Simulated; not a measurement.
# LiH: spectra, masses and deformation potentials

What do the bands imply for light and for carriers? Levels are solved on a fine mesh after the ground state. Runs: cell and atoms relaxed (PAW); reference run (PAW); unstrained (PAW); all lengths changed by -0.5 % (PAW); all lengths changed by +0.5 % (PAW); z strained by -0.5 %, x and y held (PAW); z strained by +0.5 %, x and y held (PAW); equal xy, yz and zx engineering shears of -0.5 % (PAW); equal xy, yz and zx engineering shears of +0.5 % (PAW); atom 1 moved by (0.010, 0.010, 0.010) Å (PAW); atom 1 moved by (-0.010, -0.010, -0.010) Å (PAW).

Program: an electronic-structure code. Level of theory: DFT PBEsol, frozen-core PAW, scalar-relativistic unless said. These are calculated values, not measurements.

**Experimental background.**

Exciton reflection from bulk crystals cleaved in liquid helium places the 1s maximum at 4950 meV for LiH and 5043 meV for LiD at 2 K [3]. Adding the exciton binding energy, taken from the 1s and 2s peaks with a hydrogen-like series, gives interband gaps of 4992 meV and 5095 meV respectively [3]. The transition is assigned as direct, X₁–X₄ [1]. These gaps include zero-point motion. Because the gap widens on deuteration, a static-lattice gap should lie above both values, and above that of LiH by more than the isotope difference itself.

The binding energies are 42 meV in LiH and 52 meV in LiD [3]. An increase of 10 ± 1 meV from ⁷LiH to ⁷LiD is also reported from reflection and luminescence [1], but it may rest on the same spectra and should not be taken as an independent check.

For ⁶LiH at 78 K the gap is 4980 meV [3]. Both temperature and lithium mass differ from the 2 K measurement on LiH, so the 12 meV decrease is not a pure isotope effect.

Incoherent inelastic neutron scattering on polycrystalline powder at 20.1 K gives a hydrogen Einstein frequency of 109.2 ± 0.9 meV [2]. This is the square root of the second moment of the hydrogen-projected phonon density of states, not the energy of a single mode.

Phonon replicas in low-temperature exciton luminescence are spaced by about 140 meV, close to the LO phonon energy in mid-zone [1].

Less certain is the 103 meV isotope shift reported for the exciton line in both emission and reflection [1]. The 1s maxima above differ by only 93 meV; 103 meV is instead the difference between the derived gaps.

Sources

[1] "Direct observation of the e3ffect of isotope-induced disorder on the exciton binding energy in LiHxD1-x mixed crystals" (2008, arXiv:0807.2130)
[2] "Quantum hydrogen vibrational dynamics in LiH: new neutron measurements and variational Monte Carlo simulations" (2004, arXiv:cond-mat/0403322)
[3] "Isotope dependence of band-gap energy" (2008, arXiv:0807.2152)

This is context; the session makes no direct comparison.

## 1. The system as given

It takes space group Fm-3m (No. 225, cubic). Conventional cell: a = 4.074 Å, b = 4.074 Å, c = 4.074 Å, α = 90.00°, β = 90.00°, γ = 90.00°. Li (site symmetry m-3m) has 6 H at 2.04 Å as nearest neighbours. H (site symmetry m-3m) has 6 Li at 2.04 Å as nearest neighbours.

As a file:

```
CELL_PARAMETERS angstrom
0.00000 2.03675 2.03675
2.03675 0.00000 2.03675
2.03675 2.03675 0.00000
ATOMIC_POSITIONS crystal
Li 0.00000 0.00000 0.00000
H 0.50000 0.50000 0.50000
```

Cartesian axes are those of the input's lattice vectors. The structure goes back to a database entry.

## 2. Cell and atoms relaxed, PAW

input.yaml reads:

```yaml
crystal:
  lattice:
    - [0.0, 2.03675, 2.03675]
    - [2.03675, 0.0, 2.03675]
    - [2.03675, 2.03675, 0.0]
  atoms:
    - { symbol: Li, position: [0.0, 0.0, 0.0] }
    - { symbol: H, position: [0.5, 0.5, 0.5] }
kpoints:
  mp_grid: { grid: [16, 16, 16] }
scf:
  occupations: { method: fermi_dirac, width: 0.1 }
hamiltonian:
  xc: pbesol
  pseudopotentials: { kind: paw }
relax:
  f_tol: 0.002
  max_steps: 80
  cell: {}
output:
  forces: true
  stress: true
```

Launch:

```console
$ dft run input.yaml --threads 1 --pin off --max-ram 3072MiB --backend cpu --events-out ev --progress --plain --runs-dir out
```

What it wrote:

```text
Engine: dft
Pseudopotentials: kind: paw
Pseudopotential: Li, paw, valence charge 3, recommended cutoff 420 eV (normal), Li.paw
Pseudopotential: H, paw, valence charge 1, recommended cutoff 420 eV (normal), H.paw
Functional definition: PBEsol
  exchange = pbesol_x
  correlation = pbesol_c
Crystal: 2 atoms, lattice volume = 16.898 Å³
Basis set: ecut = 420 eV, 331 PW (Γ), exchange–correlation on 40×40×40 points (8 copies of the dense FFT grid, shifted against one another)
Bands: 6, of which v1, the nominal top of the filled ones, is band 2 counted from 1 (1 counted from 0)
Symmetry: 48 space group operations
Space group: Fm-3m (ITA 225), of the structure as read, at distance tolerance 2.6e-5 Å
k-points: 145 of 4096
Non-local potential: Li, projectors of the file, l = 0: 3, l = 1: 2, l = 2: 1
Non-local potential: H, projectors of the file, l = 0: 2, l = 1: 1
PAW form: soft (Blöchl's): semilocal exchange-correlation on the pseudo side does not see the compensation charge
PAW one-centre angular grid: Li, 110 points (default); XC on 64 Gauss nodes
PAW one-centre angular grid: H, 110 points (default); XC on 64 Gauss nodes
Initial density: superposition of atomic densities (neutral atoms: chi_scale 0, normalization atom), corrected by the library's trained network
Initial wavefunctions: pseudopotential atomic-orbital guess
Functional: x = pbesol(κ = 0.804, μ = 0.12345679012345678), c = pbesol(β = 0.046)
SCF iter   1: F=—  HF=-219.497613 eV  |F-HF|=—  |Δ(HF+E_count)|=         —  Δρ=7.51e-3  dr2=6.66e-3  ethr=1.77e-3  ⟨swp⟩=4.5  Hψ=6739  notcnv=0
preconditioner: auto → none  [insulator: Δε(μ)=2.699 eV  Ē_g=13.576 eV  σ=0.100 eV  W_gap=1.00  n_scr=0 (ndim 8)  ℏωp=12.8 eV  f_vac=0.000  D(μ)=0.00/eV (n_scr^D=0)  ε∞_Penn≈1.9]
SCF iter   2: F=—  HF=-219.494968 eV  |F-HF|=—  |Δ(HF+E_count)|=   2.65e-3  Δρ=2.75e-3  dr2=8.57e-4  ethr=1.67e-4  ⟨swp⟩=1.0  Hψ=2030  notcnv=0
SCF iter   3: F=—  HF=-219.494585 eV  |F-HF|=—  |Δ(HF+E_count)|=   3.83e-4  Δρ=1.56e-4  dr2=3.55e-6  ethr=2.14e-5  ⟨swp⟩=1.9  Hψ=1009  notcnv=0
SCF iter   4: F=—  HF=-219.494583 eV  |F-HF|=—  |Δ(HF+E_count)|=   2.07e-6  Δρ=6.88e-5  dr2=6.25e-7  ethr=8.86e-8  ⟨swp⟩=1.9  Hψ=1000  notcnv=0
iter 5 did not close the SCF: its close was put off for the readings that it lacked (scf_convergence_deferred on its scf_iter line)
SCF iter   5: F=-219.494583 eV  HF=-219.494583 eV  |F-HF|=1.14e-8  |Δ(HF+E_count)|=   2.16e-7  Δρ=1.37e-5  dr2=2.37e-8  ethr=1.56e-8  ⟨swp⟩=1.1  Hψ=879  notcnv=0
SCF iter   6: F=-219.494583 eV  HF=-219.494583 eV  |F-HF|=1.25e-10  |Δ(HF+E_count)|=   7.72e-9  Δρ=1.42e-6  dr2=2.63e-10  ethr=5.92e-10  ⟨swp⟩=1.9  Hψ=2443  notcnv=0
SCF 1 converged in 6 iterations: F = -219.494583 eV  dr2 = 2.63e-10
relax step   1: F+E_penalty+E_count = -219.49458266 eV  Δ(F+E_penalty+E_count) = +0.000e0 eV  max|allowed force component| = 3.172e-30 eV/Å  Δτ_max = 0.0000 Å  P = -2.305 GPa  Ω = 16.898 Å³  (6 SCF iters, dr2 threshold 1.00e-7 eV, accepted)
Crystal: 2 atoms, lattice volume = 16.042 Å³
Initial density: handed on by an earlier stage of this run
Initial wavefunctions: those handed on with the density
iter 1 solved again at ethr=3.64e-5 eV; its pass at ethr=3.10e-3 eV (dr2=1.46e-3 eV) is discarded
SCF iter   1: F=—  HF=-219.503697 eV  |F-HF|=—  |Δ(HF+E_count)|=         —  Δρ=3.13e-3  dr2=1.45e-3  ethr=3.64e-5  ⟨swp⟩=1.0  Hψ=8608  notcnv=0
preconditioner: auto → none  [insulator: Δε(μ)=2.782 eV  Ē_g=14.083 eV  σ=0.100 eV  W_gap=1.00  n_scr=0 (ndim 8)  ℏωp=13.1 eV  f_vac=0.000  D(μ)=0.00/eV (n_scr^D=0)  ε∞_Penn≈1.9]
SCF iter   2: F=—  HF=-219.503182 eV  |F-HF|=—  |Δ(HF+E_count)|=   5.15e-4  Δρ=9.55e-4  dr2=1.48e-4  ethr=3.64e-5  ⟨swp⟩=1.0  Hψ=874  notcnv=0
SCF iter   3: F=—  HF=-219.503118 eV  |F-HF|=—  |Δ(HF+E_count)|=   6.35e-5  Δρ=8.42e-5  dr2=4.35e-7  ethr=3.71e-6  ⟨swp⟩=1.7  Hψ=968  notcnv=0
SCF iter   4: F=-219.503118 eV  HF=-219.503118 eV  |F-HF|=4.50e-10  |Δ(HF+E_count)|=   1.04e-7  Δρ=4.47e-6  dr2=2.84e-9  ethr=5.00e-9  ⟨swp⟩=3.3  Hψ=1925  notcnv=0
SCF 2 converged in 4 iterations: F = -219.503118 eV  dr2 = 2.84e-9
relax step   2: F+E_penalty+E_count = -219.50311792 eV  Δ(F+E_penalty+E_count) = -8.535e-3 eV  max|allowed force component| = 3.636e-31 eV/Å  Δτ_max = 0.0000 Å  P = -0.622 GPa  Ω = 16.042 Å³  energy of the carried Pulay correction = +5.424e-4 eV  (4 SCF iters, dr2 threshold 2.00e-7 eV, accepted)
Crystal: 2 atoms, lattice volume = 15.747 Å³
iter 1 solved again at ethr=5.01e-6 eV; its pass at ethr=3.10e-3 eV (dr2=2.00e-4 eV) is discarded
SCF iter   1: F=—  HF=-219.503923 eV  |F-HF|=—  |Δ(HF+E_count)|=         —  Δρ=1.18e-3  dr2=2.00e-4  ethr=5.01e-6  ⟨swp⟩=1.0  Hψ=8123  notcnv=0
preconditioner: auto → none  [insulator: Δε(μ)=2.742 eV  Ē_g=14.230 eV  σ=0.100 eV  W_gap=1.00  n_scr=0 (ndim 8)  ℏωp=13.2 eV  f_vac=0.000  D(μ)=0.00/eV (n_scr^D=0)  ε∞_Penn≈1.9]
SCF iter   2: F=—  HF=-219.503853 eV  |F-HF|=—  |Δ(HF+E_count)|=   6.97e-5  Δρ=3.60e-4  dr2=2.06e-5  ethr=5.01e-6  ⟨swp⟩=1.0  Hψ=875  notcnv=0
SCF iter   3: F=—  HF=-219.503842 eV  |F-HF|=—  |Δ(HF+E_count)|=   1.06e-5  Δρ=3.19e-5  dr2=6.12e-8  ethr=5.00e-9  ⟨swp⟩=2.5  Hψ=2631  notcnv=0
SCF iter   4: F=-219.503842 eV  HF=-219.503842 eV  |F-HF|=1.62e-11  |Δ(HF+E_count)|=   6.39e-9  Δρ=1.41e-6  dr2=2.43e-10  ethr=1.53e-9  ⟨swp⟩=1.0  Hψ=2467  notcnv=0
SCF 3 converged in 4 iterations: F = -219.503842 eV  dr2 = 2.43e-10
relax step   3: F+E_penalty+E_count = -219.50384248 eV  Δ(F+E_penalty+E_count) = -7.246e-4 eV  max|allowed force component| = 1.553e-30 eV/Å  Δτ_max = 0.0000 Å  P = +0.053 GPa  Ω = 15.747 Å³  energy of the carried Pulay correction = +7.356e-4 eV  (4 SCF iters, dr2 threshold 2.00e-7 eV, accepted)
Crystal: 2 atoms, lattice volume = 15.770 Å³
iter 1 solved again at ethr=2.99e-8 eV; its pass at ethr=3.10e-3 eV (dr2=1.20e-6 eV) is discarded
SCF iter   1: F=—  HF=-219.503833 eV  |F-HF|=—  |Δ(HF+E_count)|=         —  Δρ=9.09e-5  dr2=1.20e-6  ethr=2.99e-8  ⟨swp⟩=1.0  Hψ=7737  notcnv=0
preconditioner: auto → none  [insulator: Δε(μ)=2.728 eV  Ē_g=14.209 eV  σ=0.100 eV  W_gap=1.00  n_scr=0 (ndim 8)  ℏωp=13.2 eV  f_vac=0.000  D(μ)=0.00/eV (n_scr^D=0)  ε∞_Penn≈1.9]
SCF iter   2: F=—  HF=-219.503831 eV  |F-HF|=—  |Δ(HF+E_count)|=   2.05e-6  Δρ=2.80e-5  dr2=1.25e-7  ethr=2.99e-8  ⟨swp⟩=1.0  Hψ=875  notcnv=0
SCF iter   3: F=-219.503831 eV  HF=-219.503831 eV  |F-HF|=1.74e-10  |Δ(HF+E_count)|=   5.18e-8  Δρ=2.47e-6  dr2=3.62e-10  ethr=1.74e-10  ⟨swp⟩=2.3  Hψ=2607  notcnv=0
SCF 4 converged in 3 iterations: F = -219.503831 eV  dr2 = 3.62e-10
relax step   4: F+E_penalty+E_count = -219.50383114 eV  Δ(F+E_penalty+E_count) = +1.133e-5 eV  max|allowed force component| = 4.232e-31 eV/Å  Δτ_max = 0.0000 Å  P = -0.001 GPa  Ω = 15.770 Å³  energy of the carried Pulay correction = +7.206e-4 eV  (3 SCF iters, dr2 threshold 6.97e-9 eV, accepted)
Initial wavefunctions: pseudopotential atomic-orbital guess (no wavefunctions were taken with the density)
iter 1 solved again at ethr=1.60e-7 eV; its pass at ethr=3.10e-3 eV (dr2=6.41e-6 eV) is discarded
SCF iter   1: F=—  HF=-219.503189 eV  |F-HF|=—  |Δ(HF+E_count)|=         —  Δρ=1.56e-4  dr2=3.80e-7  ethr=1.60e-7  ⟨swp⟩=2.0  Hψ=8993  notcnv=0
SCF iter   2: F=—  HF=-219.503189 eV  |F-HF|=—  |Δ(HF+E_count)|=   7.80e-8  Δρ=7.83e-5  dr2=8.77e-8  ethr=9.50e-9  ⟨swp⟩=2.0  Hψ=1015  notcnv=0
SCF iter   3: F=—  HF=-219.503189 eV  |F-HF|=—  |Δ(HF+E_count)|=   6.04e-7  Δρ=3.32e-6  dr2=1.66e-10  ethr=2.19e-9  ⟨swp⟩=2.0  Hψ=1015  notcnv=0
SCF iter   4: F=-219.503189 eV  HF=-219.503189 eV  |F-HF|=3.95e-12  |Δ(HF+E_count)|=   1.27e-9  Δρ=1.38e-7  dr2=7.62e-13  ethr=1.00e-12  ⟨swp⟩=4.2  Hψ=2209  notcnv=0
SCF 5 converged in 4 iterations: F = -219.503189 eV  dr2 = 7.62e-13
relax step   5: F+E_penalty+E_count = -219.50318936 eV  Δ(F+E_penalty+E_count) = +6.418e-4 eV  max|allowed force component| = 4.294e-31 eV/Å  Δτ_max = 0.0000 Å  P = -0.025 GPa  Ω = 15.770 Å³  stress off target by 2.47e-2 GPa  SCF on the basis re-selected at this cell (its energy is not comparable with the rows above)  (4 SCF iters)
basis re-selected at this cell: Δ(F+E_penalty+E_count) = +6.418e-4 eV, ΔP = -0.024 GPa vs the last step (what re-selecting the basis moved, of the pressure what is left beyond the Pulay correction that the steps carried, after the strain that the cell walked since its last selection, with what the two solves' SCF thresholds leave and, on support functions, any second-order correction that the steps lacked; it is no measure of the basis error at this ecutwfc). This SCF's stress stands 2.47e-2 GPa from its target on what of the cell is left free (relax.cell.stress_tol is 5.00e-2 GPa) and its largest allowed force component is 4.29e-31 eV/Å (relax.f_tol is 2.00e-3 eV/Å): within both
SCF converged after 4 iterations
Free energy (F): -219.503189 eV
Harris-Foulkes:  -219.503189 eV  (|F-HF|=3.95e-12)
Internal energy: -219.503189 eV  (E = F + TS)
E sigma→0 (E₀):  -219.503189 eV
Entropy (-TS):   -0.000000 eV (-0.000 meV/atom)
Fermi energy:    2.347718 eV
--- Per-component energies (eV) ---
  E_band       = -88.574272
  E_kinetic    = 35.771515
  E_local      = -123.260782  (includes V_loc(G=0)·N_el)
  E_nonlocal   = -31.716513
  E_hartree    = 34.376384
  E_xc         = -19.843702
  E_vxc        = -25.812554  (∫ρ·V_xc dr)
  E_paw        = -20.078382  (= ΣΔE_a)
  E_vpaw       = -12.307598  (= ΣTr[D̂ρ^β])
  E_aug_tail   = -0.001107  (compensation charges beyond the density's cutoff)
  E_ewald      = -94.750603
  E_smearing   = -0.000000  (= −TS)
  E_closure    = 0.000000  (closes the sum)
  Σ components = -219.503189   (vs F -219.503189, Δ=0.00e0)
--- Forces (eV/Å), atoms counted from 1 ---
  atom   1  Li    -0.00000000     0.00000000     0.00000000
  atom   2  H      0.00000000    -0.00000000     0.00000000
  max |Σ_I F_I| component: 7.85e-31 eV/Å
--- Stress (GPa, compression-positive) ---
       -0.024689       0.000000       0.000000
        0.000000      -0.024689       0.000000
       -0.000000       0.000000      -0.024689
  P = ⅓ Tr σ = -0.0247 GPa (-0.247 kbar)
--- Relaxed structure (4 steps of the walk, 4 accepted, 1 SCFs on fresh bases) ---
  F+E_penalty+E_count = -219.50318936 eV   max|allowed force component| = 4.294e-31 eV/Å   (the final SCF, on the basis selected at the relaxed cell)
  cell:  # Å, volume = 15.7700 Å³
    - [-3.057223219737354e-34, 1.990368559740868, 1.990368559740868]
    - [1.990368559740868, -6.776844803751134e-33, 1.990368559740868]
    - [1.990368559740868, 1.990368559740868, -1.1719355675659856e-33]
  atoms:
    - { symbol: Li, position: [-1.6390222512685042e-33, 1.1031880537384007e-33, 9.771094190254146e-34] }
    - { symbol: H, position: [0.5, 0.5, 0.5] }
```

Wall time 3.9 s (1 thread of Intel Xeon Platinum 8375C at 2.90GHz (Ice Lake), shared host); peak memory 0.35 GiB.

The steps of the relaxation:

```
step  energy from step 1 (eV/cell)  largest force component (eV/Å)  pressure (GPa)  volume (Å³)
   1                        0.0000                          0.0000           -2.31        16.90
   2                       -0.0085                          0.0000           -0.62        16.04
   3                       -0.0093                          0.0000            0.05        15.75
   4                       -0.0092                          0.0000            0.00        15.77
   5                       -0.0086                          0.0000           -0.02        15.77
```

Step 1 is the start. Step 5 repeats the geometry before on a plane-wave basis chosen anew for that cell, so the energy can jump there without any move; the table keeps such jumps.

| input's cell | before | after | change |
| --- | --- | --- | --- |
| a (Å) | 2.880 | 2.815 | -2.3 % |
| b (Å) | 2.880 | 2.815 | -2.3 % |
| c (Å) | 2.880 | 2.815 | -2.3 % |
| volume (Å³/atom) | 8.45 | 7.88 | -6.7 % |

(Part 1 of 3 ends here.)
